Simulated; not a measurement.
# C4H13ClMoO5: single points with varied inputs, part 2 of 2

Gaussian basis; the settings change from run to run. Earlier steps stand in the parts before.

## (9) SPW92/def2-TZVPP

Set apart from the defaults: charge -1, multiplicity 2, restricted open-shell orbitals, the search for lower states set to off.

File in.yaml:

```yaml
crystal:
  periodic: [false, false, false]
  atoms:
    - {symbol: C, position_ang: [0.472839, -2.868447, 0.807966]}
    - {symbol: O, position_ang: [0.953651, -1.559764, 0.702086]}
    - {symbol: Mo, position_ang: [0.120324, -0.001300, 0.173178]}
    - {symbol: O, position_ang: [-0.464144, -0.854132, -1.442514]}
    - {symbol: Cl, position_ang: [-1.211744, 1.856575, -0.728792]}
    - {symbol: O, position_ang: [-1.476183, -0.550227, 0.957196]}
    - {symbol: C, position_ang: [-2.782666, -0.737264, 0.526925]}
    - {symbol: O, position_ang: [0.600386, 1.173220, 1.503465]}
    - {symbol: C, position_ang: [1.022903, 2.495378, 1.603367]}
    - {symbol: O, position_ang: [1.520757, 0.707015, -0.841747]}
    - {symbol: C, position_ang: [1.716081, 0.974983, -2.189060]}
    - {symbol: H, position_ang: [1.237628, -3.490251, 1.277617]}
    - {symbol: H, position_ang: [0.244532, -3.255077, -0.190717]}
    - {symbol: H, position_ang: [-0.440562, -2.880086, 1.412972]}
    - {symbol: H, position_ang: [-0.945536, -0.315316, -2.076129]}
    - {symbol: H, position_ang: [-3.244368, 0.234021, 0.320503]}
    - {symbol: H, position_ang: [-2.786004, -1.335570, -0.392914]}
    - {symbol: H, position_ang: [-3.349213, -1.256926, 1.304112]}
    - {symbol: H, position_ang: [1.821142, 2.678248, 0.875477]}
    - {symbol: H, position_ang: [1.391673, 2.671570, 2.616666]}
    - {symbol: H, position_ang: [0.183791, 3.163933, 1.390191]}
    - {symbol: H, position_ang: [1.405473, 0.116620, -2.795899]}
    - {symbol: H, position_ang: [2.776289, 1.178556, -2.362538]}
    - {symbol: H, position_ang: [1.127648, 1.853744, -2.478111]}
basis:
  gaussian: {orbitals: def2-TZVPP}
total_charge: -1
magnetization: {spin_polarized: false, initial_magnetization: 1}
hamiltonian: {xc: {name: SPW92}}
scf: {lower_state_search: off}
```

Command:

```bash
$ dft run in.yaml --threads 11 --pin off --events-out ev --progress --plain --max-ram 174080MiB --backend cuda --devices 0, --max-vram 75GiB
```

The log of the run, cut to the lines that bear on the results:

```text
Functional definition: SPW92
  name "SPW92"
  cite "Dirac, Proc. Camb. Phil. Soc. 26, 376 (1930) doi:10.1017/S0305004100016108"
  cite "Slater, Phys. Rev. 81, 385 (1951) doi:10.1103/PhysRev.81.385"
  cite "Perdew & Wang, Phys. Rev. B 45, 13244 (1992) doi:10.1103/PhysRevB.45.13244"
[...]
2835 factors; their error is unknown
[...]
mean field -28829.92502705 eV, -1059.4802031190 hartree, gradient 2.0e-6 eV, S^2 0.750000; 0 other end points of the search recorded, 0 dependent functions left out
reference -28829.92510440 eV, -1059.4802059617 hartree; 55, 54 occupied and 504, 505 virtual orbitals, 2835 factors
Total energy: -28829.92510440 eV, -1059.4802059617 hartree
Checks for a lower state left out: stability, starts, cluster_reference, orbital_swaps, neighbouring_geometries, increment
```

Wall time 2.8 s (1 × H100 with 11 threads of AMD EPYC 7R13, shared host).

## (10) BLYP/cc-pVTZ-DK

Set apart from the defaults: D3(BJ) with three-body dispersion.

in.yaml, as its differences from that of step 9:

```diff
@@ -28,6 +28,4 @@
 basis:
-  gaussian: {orbitals: def2-TZVPP}
-total_charge: -1
-magnetization: {spin_polarized: false, initial_magnetization: 1}
-hamiltonian: {xc: {name: SPW92}}
-scf: {lower_state_search: off}
+  gaussian: {orbitals: cc-pVTZ-DK}
+hamiltonian: {xc: {name: BLYP}, dispersion: d3bjatm}
+output: {forces: true}
```

Same command.

The log of the run, cut to the lines that bear on the results:

```text
Functional definition: BLYP
  name "BLYP"
  cite "Becke, Phys. Rev. A 38, 3098 (1988) doi:10.1103/PhysRevA.38.3098"
  cite "Lee, Yang & Parr, Phys. Rev. B 37, 785 (1988) doi:10.1103/PhysRevB.37.785"
[...]
3153 factors; their error is unknown
[...]
mean field -137339.66520639 eV, -5047.1396041662 hartree, gradient 2.8e-5 eV, S^2 0.000000; 0 other end points of the search recorded, 0 dependent functions left out
[...]
reference -137339.66577942 eV, -5047.1396252245 hartree; 68, 68 occupied and 495, 495 virtual orbitals, 3153 factors
Total energy: -137341.17745723 eV, -5047.1951783596 hartree
Relativity: scalar
Atom 0 at     0.472839    -2.868447     0.807966 Å, force    -0.132813    -0.614358     0.087255 eV/Å
Atom 1 at     0.953651    -1.559764     0.702086 Å, force     0.850985    -0.411561     0.316668 eV/Å
[...]
Atom 14 at    -0.945536    -0.315316    -2.076129 Å, force    -0.267257     0.240903    -0.378863 eV/Å
Atom 15 at    -3.244368     0.234021     0.320503 Å, force    -0.082632     0.124226    -0.037688 eV/Å
Atom 16 at    -2.786004    -1.335570    -0.392914 Å, force    -0.022018    -0.080964    -0.140481 eV/Å
Atom 17 at    -3.349213    -1.256926     1.304112 Å, force    -0.109859    -0.078335     0.094285 eV/Å
Atom 18 at     1.821142     2.678248     0.875477 Å, force     0.118527     0.052783    -0.103730 eV/Å
Atom 19 at     1.391673     2.671570     2.616666 Å, force     0.060674     0.059098     0.143765 eV/Å
Atom 20 at     0.183791     3.163933     1.390191 Å, force    -0.099612     0.115036    -0.026860 eV/Å
Atom 21 at     1.405473     0.116620    -2.795899 Å, force    -0.051048    -0.111723    -0.112605 eV/Å
Atom 22 at     2.776289     1.178556    -2.362538 Å, force     0.152909     0.037032    -0.057493 eV/Å
Atom 23 at     1.127648     1.853744    -2.478111 Å, force    -0.076164     0.121505    -0.064291 eV/Å
Dipole moment:     0.149921    -0.315294     0.068847 e Å
```

Wall time 4 s (1 × H100 with 11 threads of AMD EPYC 7R13, shared host).

Largest force 1.002 eV/Å, dipole 1.71 D.

## (11) All runs side by side

| level | charge | multiplicity | geometry | functions | energy (eV) | time |
| --- | --- | --- | --- | --- | --- | --- |
| r2SCANh/def2-TZVPP | 0 | 1 | relaxed | 559 | -28976.423 | 3.2 s |
| LC-wPBE/def2-TZVP | -1 | 2 | relaxed | 434 | -28974.014 | 13 s |
| RPBE/def2-TZVPD | 0 | 1 | relaxed | 551 | -28984.977 | 2.9 s |
| wB97X/def2-TZVPD | 0 | 1 | relaxed | 551 | -28980.207 | 3 s |
| wB97X-V/def2-TZVP | 0 | 1 | relaxed | 434 | -28976.362 | 9 s |
| PBE/ANO-RCC-VTZP | 0 | 1 | relaxed, point charge | 554 | -137309.615 | 10 s |
| B2GP-PLYP/def2-TZVPP | 0 | 3 | shaken | 559 | -28956.771 | 18 s |
| SPW92/def2-TZVPP | -1 | 2 | relaxed | 559 | -28829.925 | 2.8 s |
| BLYP/cc-pVTZ-DK | 0 | 1 | relaxed | 563 | -137341.177 | 4 s |

## (12) What came out

What follows sums up all 2 parts.

| quantity | value |
| --- | --- |
| runs | 9 |
| quickest | SPW92/def2-TZVPP, 2.8 s |
| slowest | B2GP-PLYP/def2-TZVPP, 18 s |
| spread of total energies, same state and geometry | 108364.8 eV |
| dipole, same state and geometry | 1.71 to 1.83 D |

B2GP-PLYP/def2-TZVPP took 6 times as long as SPW92/def2-TZVPP. The jobs differ in tasks and options as well as level. Total energies at one charge and spin differ by 108365 eV between levels, so only differences within one level mean anything. Some of these runs are scalar-relativistic and others not, which shifts the totals of all-electron atoms past neon by eV; core potentials, where a basis has them, take the core out of the total altogether. At the PBE0-D4/def2-TZVP geometry and in the same state, runs without warnings or point charges leave forces up to 1.00 eV/Å (BLYP/cc-pVTZ-DK). At that geometry and state the dipole changes by 7 % between the lowest and highest value.
